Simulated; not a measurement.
# ZnGeO3: a trial structure relaxed, part 2 of 3

Aim: relax ZnGeO3 from this start, structure listed in a database for this formula (R3c, No. 161), and see where it ends.

DFT PBE, scalar-relativistic, plane waves, PAW. The steps go on from the part before.

### Step 3. Full relaxation

input.yaml

```yaml
crystal:
  lattice:
    - [2.5468670643, 1.4704343852, 4.4209788588]
    - [-2.5468670643, 1.4704343852, 4.4209788588]
    - [0.0, -2.9408687703, 4.4209788588]
  atoms:
    - { symbol: Zn, position: [0.27753, 0.27753, 0.27753] }
    - { symbol: Zn, position: [0.77753, 0.77753, 0.77753] }
    - { symbol: Ge, position: [0.501122, 0.501122, 0.501122] }
    - { symbol: Ge, position: [0.001122, 0.001122, 0.001122] }
    - { symbol: O, position: [0.727314, 0.126559, 0.364876] }
    - { symbol: O, position: [0.126559, 0.364876, 0.727314] }
    - { symbol: O, position: [0.364876, 0.727314, 0.126559] }
    - { symbol: O, position: [0.864876, 0.626559, 0.227314] }
    - { symbol: O, position: [0.626559, 0.227314, 0.864876] }
    - { symbol: O, position: [0.227314, 0.864876, 0.626559] }
basis:
  ecutwfc: 420
kpoints:
  mp_grid: { grid: [6, 6, 6] }
hamiltonian:
  xc: pbe
scf:
  occupations: { method: gaussian, width: 0.02 }
output:
  forces: true
  stress: true
  eigenvalues: true
relax:
  adjacent_minimum: "off"
  f_tol: 0.01
  max_steps: 80
  cell: { stress_tol: 0.05 }
```

Launch:

```bash
$ dft run input.yaml --threads 1 --pin off --max-ram 2560MiB --backend cpu --events-out ev --progress --plain --runs-dir out
```

Output:

```text
Warning: RAYON_NUM_THREADS=1 ignored (pool sized by the plan → 1); use --threads N
Engine: dft, aarch64-unknown-linux-gnu
Pseudopotentials: kind: paw
Pseudopotential: Zn, paw, valence charge 12, recommended cutoff 420 eV (normal), Zn.paw
Pseudopotential: Ge, paw, valence charge 14, recommended cutoff 420 eV (normal), Ge.paw
Pseudopotential: O, paw, valence charge 6, recommended cutoff 420 eV (normal), O.paw
Functional definition: PBE
  parameter kappa = 0.804
  parameter beta = 0.06672455060314922
  exchange = pbe_x(kappa = kappa, mu = beta*pi^2/3)
  correlation = pbe_c(beta = beta)
Crystal: 10 atoms, lattice volume = 99.339 Å³
Basis set: ecut = 420 eV, 1929 PW (Γ), exchange–correlation on 72×72×72 points (8 copies of the dense FFT grid, shifted against one another)
Bands: 54, of which v1, the nominal top of the filled ones, is band 44 counted from 1 (43 counted from 0)
Symmetry: 6 space group operations
Space group: R3c (ITA 161), of the structure as read, at distance tolerance 4.6e-5 Å
k-points: 32 of 216 (time reversal used)
Non-local potential: Zn, projectors of the file, l = 0: 2, l = 1: 2, l = 2: 3, l = 3: 1
Non-local potential: Ge, projectors of the file, l = 0: 2, l = 1: 2, l = 2: 3, l = 3: 1
Non-local potential: O, projectors of the file, l = 0: 2, l = 1: 2, l = 2: 1
PAW form: soft (Blöchl's): semilocal exchange-correlation on the pseudo side does not see the compensation charge
PAW one-centre angular grid: Zn, 590 points (default); XC on 64 Gauss nodes
PAW one-centre angular grid: Ge, 590 points (default); XC on 64 Gauss nodes
PAW one-centre angular grid: O, 110 points (default); XC on 64 Gauss nodes
Initial density: superposition of atomic densities (neutral atoms: chi_scale 0, normalization atom), corrected by the library's trained network
Initial wavefunctions: pseudopotential atomic-orbital guess
Functional: x = pbe(κ = 0.804, μ = 0.2195149727645171), c = pbe(β = 0.06672455060314922)
SCF iter   1: F=—  HF=-18632.366002 eV  |F-HF|=—  |Δ(HF+E_count)|=         —  Δρ=2.39e-3  dr2=2.79e-3  ethr=1.77e-3  ⟨swp⟩=6.0  Hψ=6857  notcnv=0  defer=13
preconditioner: auto → Resta (q_TF=auto, 2.674 Å⁻¹)  ε∞=4.7  [insulator: Δε(μ)=1.381 eV  Ē_g=18.221 eV  σ=0.020 eV  W_gap=1.00  n_scr=26 (ndim 8)  ℏωp=34.9 eV  f_vac=0.003  D(μ)=0.00/eV (n_scr^D=0)  ε∞_Penn≈4.7]
SCF iter   2: F=—  HF=-18632.365235 eV  |F-HF|=—  |Δ(HF+E_count)|=   7.66e-4  Δρ=1.18e-3  dr2=8.22e-4  ethr=3.18e-6  ⟨swp⟩=2.9  Hψ=3462  notcnv=0  defer=111
SCF iter   3: F=—  HF=-18632.365446 eV  |F-HF|=—  |Δ(HF+E_count)|=   2.10e-4  Δρ=3.09e-4  dr2=6.92e-5  ethr=9.34e-7  ⟨swp⟩=2.0  Hψ=2974  notcnv=0  defer=111
SCF iter   4: F=—  HF=-18632.365394 eV  |F-HF|=—  |Δ(HF+E_count)|=   5.11e-5  Δρ=1.28e-4  dr2=1.02e-5  ethr=7.87e-8  ⟨swp⟩=2.0  Hψ=2974  notcnv=0  defer=111
SCF iter   5: F=—  HF=-18632.365420 eV  |F-HF|=—  |Δ(HF+E_count)|=   2.56e-5  Δρ=4.73e-5  dr2=2.38e-6  ethr=1.15e-8  ⟨swp⟩=2.0  Hψ=2974  notcnv=0  defer=111
SCF iter   6: F=—  HF=-18632.365418 eV  |F-HF|=—  |Δ(HF+E_count)|=   2.07e-6  Δρ=2.21e-5  dr2=3.77e-7  ethr=2.71e-9  ⟨swp⟩=2.0  Hψ=2974  notcnv=0  defer=111
SCF iter   7: F=-18632.365418 eV  HF=-18632.365418 eV  |F-HF|=5.97e-9  |Δ(HF+E_count)|=   1.37e-8  Δρ=6.75e-6  dr2=2.18e-8  ethr=1.14e-10  ⟨swp⟩=8.7  Hψ=7359  notcnv=0
SCF 1 converged in 7 iterations: F = -18632.365418 eV  dr2 = 2.18e-8
relax step   1: F+E_penalty+E_count = -18632.36541798 eV  Δ(F+E_penalty+E_count) = +0.000e0 eV  max|allowed force component| = 6.945e-2 eV/Å  Δτ_max = 0.0000 Å  P = -0.231 GPa  Ω = 99.339 Å³  (7 SCF iters, dr2 threshold 1.00e-7 eV, accepted)
Crystal: 10 atoms, lattice volume = 99.285 Å³
Initial density: handed on by an earlier stage of this run
Initial wavefunctions: those handed on with the density
iter 1 solved again at ethr=1.08e-7 eV; its pass at ethr=3.10e-3 eV (dr2=9.52e-5 eV) is discarded
SCF iter   1: F=—  HF=-18632.366744 eV  |F-HF|=—  |Δ(HF+E_count)|=         —  Δρ=5.07e-4  dr2=9.81e-5  ethr=1.08e-7  ⟨swp⟩=2.8  Hψ=6985  notcnv=0
preconditioner: auto → Resta (q_TF=auto, 2.674 Å⁻¹)  ε∞=4.7  [insulator: Δε(μ)=1.370 eV  Ē_g=18.228 eV  σ=0.020 eV  W_gap=1.00  n_scr=26 (ndim 8)  ℏωp=35.0 eV  f_vac=0.004  D(μ)=0.00/eV (n_scr^D=0)  ε∞_Penn≈4.7]
SCF iter   2: F=—  HF=-18632.366749 eV  |F-HF|=—  |Δ(HF+E_count)|=   4.95e-6  Δρ=2.64e-4  dr2=2.80e-5  ethr=1.08e-7  ⟨swp⟩=2.1  Hψ=2033  notcnv=0
SCF iter   3: F=—  HF=-18632.366746 eV  |F-HF|=—  |Δ(HF+E_count)|=   2.77e-6  Δρ=7.82e-5  dr2=4.90e-6  ethr=3.18e-8  ⟨swp⟩=2.0  Hψ=2565  notcnv=0
SCF iter   4: F=—  HF=-18632.366743 eV  |F-HF|=—  |Δ(HF+E_count)|=   2.81e-6  Δρ=2.46e-5  dr2=5.67e-7  ethr=5.57e-9  ⟨swp⟩=2.0  Hψ=2566  notcnv=0
iter 5 did not close the SCF: its close was put off for the readings that it lacked (scf_convergence_deferred on its scf_iter line)
SCF iter   5: F=-18632.366743 eV  HF=-18632.366743 eV  |F-HF|=4.09e-9  |Δ(HF+E_count)|=   4.26e-8  Δρ=4.44e-6  dr2=1.34e-8  ethr=6.45e-10  ⟨swp⟩=2.2  Hψ=2552  notcnv=0
SCF iter   6: F=-18632.366743 eV  HF=-18632.366743 eV  |F-HF|=3.53e-10  |Δ(HF+E_count)|=   6.64e-9  Δρ=1.33e-6  dr2=1.07e-9  ethr=1.52e-11  ⟨swp⟩=2.1  Hψ=5197  notcnv=0
the search or the solves at the SCF's close seem to have found levels that the self-consistency loop had missed (the run counts 1). By its estimate they hold under 1e-12 electrons; where the run keeps them, the occupations were computed again with them
SCF 2 converged in 6 iterations: F = -18632.366743 eV  dr2 = 1.07e-9
relax step   2: F+E_penalty+E_count = -18632.36674333 eV  Δ(F+E_penalty+E_count) = -1.325e-3 eV  max|allowed force component| = 3.697e-2 eV/Å  Δτ_max = 0.0028 Å  P = -0.089 GPa  Ω = 99.285 Å³  energy of the carried Pulay correction = +2.846e-4 eV  (6 SCF iters, dr2 threshold 3.01e-7 eV, accepted)
Crystal: 10 atoms, lattice volume = 99.247 Å³
iter 1 solved again at ethr=3.30e-7 eV; its pass at ethr=3.10e-3 eV (dr2=2.91e-4 eV) is discarded
SCF iter   1: F=—  HF=-18632.367518 eV  |F-HF|=—  |Δ(HF+E_count)|=         —  Δρ=8.45e-4  dr2=2.99e-4  ethr=3.30e-7  ⟨swp⟩=2.0  Hψ=5994  notcnv=0
preconditioner: auto → Resta (q_TF=auto, 2.674 Å⁻¹)  ε∞=4.7  [insulator: Δε(μ)=1.365 eV  Ē_g=18.230 eV  σ=0.020 eV  W_gap=1.00  n_scr=26 (ndim 8)  ℏωp=35.0 eV  f_vac=0.004  D(μ)=0.00/eV (n_scr^D=0)  ε∞_Penn≈4.7]
SCF iter   2: F=—  HF=-18632.367437 eV  |F-HF|=—  |Δ(HF+E_count)|=   8.18e-5  Δρ=4.26e-4  dr2=7.69e-5  ethr=3.30e-7  ⟨swp⟩=2.1  Hψ=2012  notcnv=0
SCF iter   3: F=—  HF=-18632.367448 eV  |F-HF|=—  |Δ(HF+E_count)|=   1.12e-5  Δρ=1.07e-4  dr2=8.97e-6  ethr=8.74e-8  ⟨swp⟩=2.1  Hψ=2528  notcnv=0
SCF iter   4: F=—  HF=-18632.367443 eV  |F-HF|=—  |Δ(HF+E_count)|=   4.72e-6  Δρ=4.00e-5  dr2=1.41e-6  ethr=1.02e-8  ⟨swp⟩=2.0  Hψ=2570  notcnv=0
iter 5 did not close the SCF: its close was put off for the readings that it lacked (scf_convergence_deferred on its scf_iter line)
SCF iter   5: F=-18632.367443 eV  HF=-18632.367443 eV  |F-HF|=1.15e-8  |Δ(HF+E_count)|=   5.79e-8  Δρ=7.82e-6  dr2=6.80e-8  ethr=1.60e-9  ⟨swp⟩=2.0  Hψ=2406  notcnv=0
SCF iter   6: F=-18632.367443 eV  HF=-18632.367443 eV  |F-HF|=5.68e-10  |Δ(HF+E_count)|=   3.30e-9  Δρ=2.26e-6  dr2=3.67e-9  ethr=7.73e-11  ⟨swp⟩=2.2  Hψ=5896  notcnv=0
SCF 3 converged in 6 iterations: F = -18632.367443 eV  dr2 = 3.67e-9
relax step   3: F+E_penalty+E_count = -18632.36744307 eV  Δ(F+E_penalty+E_count) = -6.997e-4 eV  max|allowed force component| = 1.108e-2 eV/Å  Δτ_max = 0.0041 Å  P = +0.025 GPa  Ω = 99.247 Å³  energy of the carried Pulay correction = +4.817e-4 eV  (6 SCF iters, dr2 threshold 8.54e-8 eV, accepted)
Crystal: 10 atoms, lattice volume = 99.256 Å³
iter 1 solved again at ethr=5.06e-8 eV; its pass at ethr=3.10e-3 eV (dr2=4.45e-5 eV) is discarded
SCF iter   1: F=—  HF=-18632.367437 eV  |F-HF|=—  |Δ(HF+E_count)|=         —  Δρ=3.14e-4  dr2=4.55e-5  ethr=5.06e-8  ⟨swp⟩=2.5  Hψ=5649  notcnv=0
preconditioner: auto → Resta (q_TF=auto, 2.674 Å⁻¹)  ε∞=4.7  [insulator: Δε(μ)=1.362 eV  Ē_g=18.229 eV  σ=0.020 eV  W_gap=1.00  n_scr=26 (ndim 8)  ℏωp=35.0 eV  f_vac=0.004  D(μ)=0.00/eV (n_scr^D=0)  ε∞_Penn≈4.7]
SCF iter   2: F=—  HF=-18632.367444 eV  |F-HF|=—  |Δ(HF+E_count)|=   7.38e-6  Δρ=1.49e-4  dr2=1.02e-5  ethr=5.06e-8  ⟨swp⟩=2.0  Hψ=2037  notcnv=0
SCF iter   3: F=—  HF=-18632.367442 eV  |F-HF|=—  |Δ(HF+E_count)|=   1.95e-6  Δρ=2.38e-5  dr2=3.05e-7  ethr=1.16e-8  ⟨swp⟩=2.1  Hψ=2530  notcnv=0
SCF iter   4: F=—  HF=-18632.367442 eV  |F-HF|=—  |Δ(HF+E_count)|=   8.10e-8  Δρ=1.04e-5  dr2=5.20e-8  ethr=3.46e-10  ⟨swp⟩=2.0  Hψ=2586  notcnv=0
iter 5 did not close the SCF: its close was put off for the readings that it lacked (scf_convergence_deferred on its scf_iter line)
SCF iter   5: F=-18632.367442 eV  HF=-18632.367442 eV  |F-HF|=1.33e-9  |Δ(HF+E_count)|=   1.92e-8  Δρ=3.78e-6  dr2=7.62e-9  ethr=5.91e-11  ⟨swp⟩=2.0  Hψ=2533  notcnv=0
SCF iter   6: F=-18632.367442 eV  HF=-18632.367442 eV  |F-HF|=1.27e-10  |Δ(HF+E_count)|=   3.15e-9  Δρ=8.36e-7  dr2=4.14e-10  ethr=8.66e-12  ⟨swp⟩=2.1  Hψ=5366  notcnv=0
SCF 4 converged in 6 iterations: F = -18632.367442 eV  dr2 = 4.14e-10
relax step   4: F+E_penalty+E_count = -18632.36744238 eV  Δ(F+E_penalty+E_count) = +6.919e-7 eV  max|allowed force component| = 1.021e-2 eV/Å  Δτ_max = 0.0017 Å  P = +0.023 GPa  Ω = 99.256 Å³  energy of the carried Pulay correction = +4.323e-4 eV  (6 SCF iters, dr2 threshold 1.66e-8 eV, accepted)
Crystal: 10 atoms, lattice volume = 99.293 Å³
iter 1 solved again at ethr=7.43e-8 eV; its pass at ethr=3.10e-3 eV (dr2=6.53e-5 eV) is discarded
SCF iter   1: F=—  HF=-18632.367291 eV  |F-HF|=—  |Δ(HF+E_count)|=         —  Δρ=3.90e-4  dr2=6.67e-5  ethr=7.43e-8  ⟨swp⟩=2.8  Hψ=6615  notcnv=0
preconditioner: auto → Resta (q_TF=auto, 2.674 Å⁻¹)  ε∞=4.7  [insulator: Δε(μ)=1.357 eV  Ē_g=18.227 eV  σ=0.020 eV  W_gap=1.00  n_scr=26 (ndim 8)  ℏωp=35.0 eV  f_vac=0.004  D(μ)=0.00/eV (n_scr^D=0)  ε∞_Penn≈4.7]
SCF iter   2: F=—  HF=-18632.367291 eV  |F-HF|=—  |Δ(HF+E_count)|=   6.02e-7  Δρ=1.85e-4  dr2=1.48e-5  ethr=7.43e-8  ⟨swp⟩=2.0  Hψ=2019  notcnv=0
SCF iter   3: F=—  HF=-18632.367285 eV  |F-HF|=—  |Δ(HF+E_count)|=   6.02e-6  Δρ=2.32e-5  dr2=3.01e-7  ethr=1.69e-8  ⟨swp⟩=2.5  Hψ=3009  notcnv=0
SCF iter   4: F=—  HF=-18632.367284 eV  |F-HF|=—  |Δ(HF+E_count)|=   1.18e-6  Δρ=1.60e-5  dr2=1.31e-7  ethr=3.42e-10  ⟨swp⟩=2.0  Hψ=2623  notcnv=0
iter 5 did not close the SCF: its close was put off for the readings that it lacked (scf_convergence_deferred on its scf_iter line)
SCF iter   5: F=-18632.367283 eV  HF=-18632.367283 eV  |F-HF|=5.93e-10  |Δ(HF+E_count)|=   6.97e-8  Δρ=2.99e-6  dr2=6.84e-9  ethr=1.49e-10  ⟨swp⟩=2.0  Hψ=2575  notcnv=0
SCF iter   6: F=-18632.367283 eV  HF=-18632.367283 eV  |F-HF|=1.49e-10  |Δ(HF+E_count)|=  8.04e-10  Δρ=1.00e-6  dr2=7.84e-10  ethr=7.78e-12  ⟨swp⟩=2.2  Hψ=5440  notcnv=0
SCF 5 converged in 6 iterations: F = -18632.367283 eV  dr2 = 7.84e-10
relax step   5: F+E_penalty+E_count = -18632.36728350 eV  Δ(F+E_penalty+E_count) = +1.589e-4 eV  max|allowed force component| = 3.729e-3 eV/Å  Δτ_max = 0.0019 Å  P = -0.021 GPa  Ω = 99.293 Å³  energy of the carried Pulay correction = +2.414e-4 eV  (6 SCF iters, dr2 threshold 1.22e-8 eV, accepted)
Initial wavefunctions: pseudopotential atomic-orbital guess (no wavefunctions were taken with the density)
iter 1 solved again at ethr=1.79e-8 eV; its pass at ethr=3.10e-3 eV (dr2=1.57e-5 eV) is discarded
SCF iter   1: F=—  HF=-18632.366870 eV  |F-HF|=—  |Δ(HF+E_count)|=         —  Δρ=3.90e-5  dr2=5.35e-8  ethr=1.79e-8  ⟨swp⟩=3.2  Hψ=11606  notcnv=0
SCF iter   2: F=—  HF=-18632.366901 eV  |F-HF|=—  |Δ(HF+E_count)|=   3.03e-5  Δρ=1.99e-5  dr2=1.51e-8  ethr=6.08e-11  ⟨swp⟩=2.2  Hψ=3048  notcnv=0
SCF iter   3: F=—  HF=-18632.366904 eV  |F-HF|=—  |Δ(HF+E_count)|=   2.92e-6  Δρ=1.77e-6  dr2=1.07e-9  ethr=1.72e-11  ⟨swp⟩=2.0  Hψ=2816  notcnv=0
iter 4 did not close the SCF: its close was put off for the readings that it lacked (scf_convergence_deferred on its scf_iter line)
SCF iter   4: F=-18632.366904 eV  HF=-18632.366904 eV  |F-HF|=2.18e-11  |Δ(HF+E_count)|=   5.01e-9  Δρ=3.90e-7  dr2=7.54e-11  ethr=1.22e-12  ⟨swp⟩=2.0  Hψ=3136  notcnv=0
iter 5 did not close the SCF: its close was put off for the readings that it lacked (scf_convergence_deferred on its scf_iter line)
SCF iter   5: F=-18632.366904 eV  HF=-18632.366904 eV  |F-HF|=7.28e-12  |Δ(HF+E_count)|=  6.55e-11  Δρ=1.35e-7  dr2=9.23e-12  ethr=1.00e-12  ⟨swp⟩=2.0  Hψ=2758  notcnv=0
SCF iter   6: F=-18632.366904 eV  HF=-18632.366904 eV  |F-HF|=7.28e-12  |Δ(HF+E_count)|=    0.00e0  Δρ=6.52e-8  dr2=2.67e-12  ethr=1.00e-12  ⟨swp⟩=2.5  Hψ=5213  notcnv=0
SCF 6 converged in 6 iterations: F = -18632.366904 eV  dr2 = 2.67e-12
relax step   6: F+E_penalty+E_count = -18632.36690357 eV  Δ(F+E_penalty+E_count) = +3.799e-4 eV  max|allowed force component| = 3.793e-3 eV/Å  Δτ_max = 0.0000 Å  P = -0.024 GPa  Ω = 99.293 Å³  stress off target by 4.06e-2 GPa  SCF on the basis re-selected at this cell (its energy is not comparable with the rows above)  (6 SCF iters)
basis re-selected at this cell: Δ(F+E_penalty+E_count) = +3.799e-4 eV, ΔP = -0.003 GPa vs the last step (what re-selecting the basis moved, of the pressure what is left beyond the Pulay correction that the steps carried, after the strain that the cell walked since its last selection, with what the two solves' SCF thresholds leave and, on support functions, any second-order correction that the steps lacked; it is no measure of the basis error at this ecutwfc). This SCF's stress stands 4.06e-2 GPa from its target on what of the cell is left free (relax.cell.stress_tol is 5.00e-2 GPa) and its largest allowed force component is 3.79e-3 eV/Å (relax.f_tol is 1.00e-2 eV/Å): within both
SCF converged after 6 iterations
Free energy (F): -18632.366904 eV
Harris-Foulkes:  -18632.366904 eV  (|F-HF|=7.28e-12)
Internal energy: -18632.366904 eV  (E = F + TS)
E sigma→0 (E₀):  -18632.366904 eV
Fermi energy:    9.925120 eV
--- Per-component energies (eV) ---
  E_band       = -77.214869
  E_kinetic    = 1539.418025
  E_local      = -9041.208923  (includes V_loc(G=0)·N_el)
  E_nonlocal   = 2380.346049
  E_hartree    = 3757.545734
  E_xc         = -863.584884
  E_vxc        = -793.517360  (∫ρ·V_xc dr)
  E_paw        = -8670.299325  (= ΣΔE_a)
  E_vpaw       = -1677.359178  (= ΣTr[D̂ρ^β])
  E_aug_tail   = 0.015035  (compensation charges beyond the density's cutoff)
  E_ewald      = -7734.598616
  E_smearing   = -0.000000  (= −TS)
  E_closure    = 0.000000  (closes the sum)
  Σ components = -18632.366904   (vs F -18632.366904, Δ=0.00e0)
--- Forces (eV/Å), atoms counted from 1 ---
  atom   1  Zn     0.00000000    -0.00000000    -0.00010596
  atom   2  Zn    -0.00000000    -0.00000000    -0.00010596
  atom   3  Ge    -0.00000000     0.00000000     0.00379310
  atom   4  Ge     0.00000000     0.00000000     0.00379310
  atom   5  O      0.00079610     0.00068609    -0.00122917
  atom   6  O      0.00019612    -0.00103249    -0.00122917
  atom   7  O     -0.00099222     0.00034640    -0.00122917
  atom   8  O     -0.00019612    -0.00103249    -0.00122917
  atom   9  O     -0.00079610     0.00068609    -0.00122917
  atom  10  O      0.00099222     0.00034640    -0.00122917
  max |Σ_I F_I| component: 7.32e-7 eV/Å
--- Stress (GPa, compression-positive) ---
       -0.015515      -0.000000      -0.000000
       -0.000000      -0.015515      -0.000000
       -0.000000      -0.000000      -0.040558
  P = ⅓ Tr σ = -0.0239 GPa (-0.239 kbar)
--- Band table (eV; the first three rows and the last of 32) ---
  k-point 0: bands = ["-14.9269", "-14.9269", "-14.7788", "-14.7788", "-14.6957", "-14.6935", "-14.6935", "-14.6771", "-14.6736", "-14.6736", "-10.3199", "-8.0761", "-8.0658", "-8.0658", "-7.1330", "-7.1330", "-0.9444", "2.7886", "2.7886", "3.5634", "4.1199", "4.1562", "4.1562", "4.4661", "4.7874", "4.7874", "4.9218", "4.9218", "5.1750", "5.1750", "5.2790", "5.6314", "5.7283", "5.7283", "5.8468", "7.5376", "7.5376", "8.3090", "8.3090", "8.6299", "8.6299", "8.6701", "9.2464", "9.2464", "10.6036", "14.6110", "15.0934", "17.0525", "17.3500", "17.3500", "18.0384", "20.0512", "20.9104", "20.9104"]
  k-point 1: bands = ["-14.9176", "-14.9176", "-14.7894", "-14.7891", "-14.6941", "-14.6923", "-14.6922", "-14.6781", "-14.6752", "-14.6751", "-10.1958", "-8.2555", "-8.0257", "-8.0173", "-7.2252", "-7.2001", "-0.6959", "2.3742", "2.9496", "3.5064", "4.0074", "4.2508", "4.2699", "4.4894", "4.5407", "4.8009", "4.9685", "4.9867", "5.2139", "5.2687", "5.3956", "5.5139", "5.8477", "6.3089", "6.3909", "7.0674", "7.3659", "7.6922", "8.2064", "8.4051", "8.6124", "8.6805", "9.0887", "9.2064", "11.3964", "14.6288", "15.4107", "16.1525", "17.6082", "17.7544", "18.5366", "19.5648", "20.5511", "20.8304"]
  k-point 2: bands = ["-14.8917", "-14.8916", "-14.8176", "-14.8171", "-14.6905", "-14.6889", "-14.6888", "-14.6810", "-14.6790", "-14.6787", "-9.8415", "-8.7322", "-7.9052", "-7.8605", "-7.4439", "-7.3792", "-0.0551", "1.5831", "3.3573", "3.5651", "3.8866", "4.2790", "4.2969", "4.5427", "4.5685", "4.7786", "5.0032", "5.0388", "5.1871", "5.2029", "5.5340", "5.9143", "5.9956", "6.5111", "6.7171", "6.7561", "7.2661", "7.4075", "7.9603", "7.9861", "8.5830", "8.6430", "8.8861", "9.0486", "12.5098", "14.6954", "15.0084", "16.1010", "17.8182", "18.3816", "18.9449", "19.1560", "20.1547", "20.4063"]
  k-point 31: bands = ["-14.8544", "-14.8544", "-14.8544", "-14.8544", "-14.6866", "-14.6866", "-14.6839", "-14.6839", "-14.6839", "-14.6839", "-9.3752", "-9.3752", "-7.6362", "-7.6362", "-7.6362", "-7.6362", "1.1137", "1.1137", "3.9366", "3.9366", "3.9366", "3.9366", "4.3609", "4.3609", "4.6828", "4.6828", "4.6828", "4.6828", "5.5276", "5.5276", "5.5276", "5.5276", "5.7159", "5.7159", "6.8335", "6.8335", "7.3188", "7.3188", "7.3188", "7.3188", "8.9032", "8.9032", "8.9032", "8.9032", "13.6573", "13.6573", "16.1109", "16.1109", "18.1863", "18.1863", "19.7963", "19.7963", "19.7963", "19.7963"]
--- Relaxed structure (5 steps of the walk, 5 accepted, 1 SCFs on fresh bases) ---
  F+E_penalty+E_count = -18632.36690357 eV   max|allowed force component| = 3.793e-3 eV/Å   (the final SCF, on the basis selected at the relaxed cell)
  cell:  # Å, volume = 99.2929 Å³
    - [2.5448856934122266, 1.4692904401650615, 4.425790837866769]
    - [-2.5448856934122266, 1.4692904401650615, 4.425790837866769]
    - [4.492198715741421e-34, -2.938580880280068, 4.425790837883386]
  atoms:
    - { symbol: Zn, position: [0.27821087417298257, 0.27821087417298257, 0.27821087417298257] }
    - { symbol: Zn, position: [0.7782108741729828, 0.7782108741729828, 0.7782108741729827] }
    - { symbol: Ge, position: [0.50123788077178, 0.50123788077178, 0.5012378807717799] }
    - { symbol: Ge, position: [0.0012378807717799525, 0.0012378807717799522, 0.0012378807717799522] }
    - { symbol: O, position: [0.7263578592271871, 0.1255248536814358, 0.3660695321466143] }
    - { symbol: O, position: [0.12552485368143596, 0.36606953214661453, 0.7263578592271872] }
    - { symbol: O, position: [0.36606953214661453, 0.7263578592271873, 0.1255248536814358] }
    - { symbol: O, position: [0.8660695321466145, 0.625524853681436, 0.22635785922718715] }
    - { symbol: O, position: [0.6255248536814357, 0.22635785922718704, 0.8660695321466144] }
    - { symbol: O, position: [0.2263578592271871, 0.8660695321466145, 0.6255248536814357] }
```

Wall time 92 s (1 thread of Arm Neoverse V2, shared host); peak memory 0.43 GiB.

The steps of the relaxation:

```
step  energy from step 1 (eV/cell)  largest force component (eV/Å)  pressure (GPa)  volume (Å³)
   1                        0.0000                          0.0695           -0.23        99.34
   2                       -0.0013                          0.0370           -0.09        99.28
   3                       -0.0020                          0.0111            0.02        99.25
   4                       -0.0020                          0.0102            0.02        99.26
   5                       -0.0019                          0.0037           -0.02        99.29
   6                       -0.0015                          0.0038           -0.02        99.29
```

Step 1 is the start. Step 6 repeats the geometry before it on a plane-wave basis chosen anew for that cell, so its energy need not be comparable with the rows above.

Lengths and angles in the start's conventional setting:

|  | before | after | change |
| --- | --- | --- | --- |
| a (Å) | 5.094 | 5.090 | -0.1 % |
| b (Å) | 5.094 | 5.090 | -0.1 % |
| c (Å) | 13.263 | 13.277 | +0.1 % |
| volume (Å³/atom) | 9.93 | 9.93 | 0.0 % |
| shortest distance (Å) | 1.897 | 1.898 | +0.1 % |
| space group (0.01 Å) | R3c | R3c | same |

Forces and stress were held to the start's 6 operations: a distortion of lower symmetry was not tested.

[end of part 2 of 3]
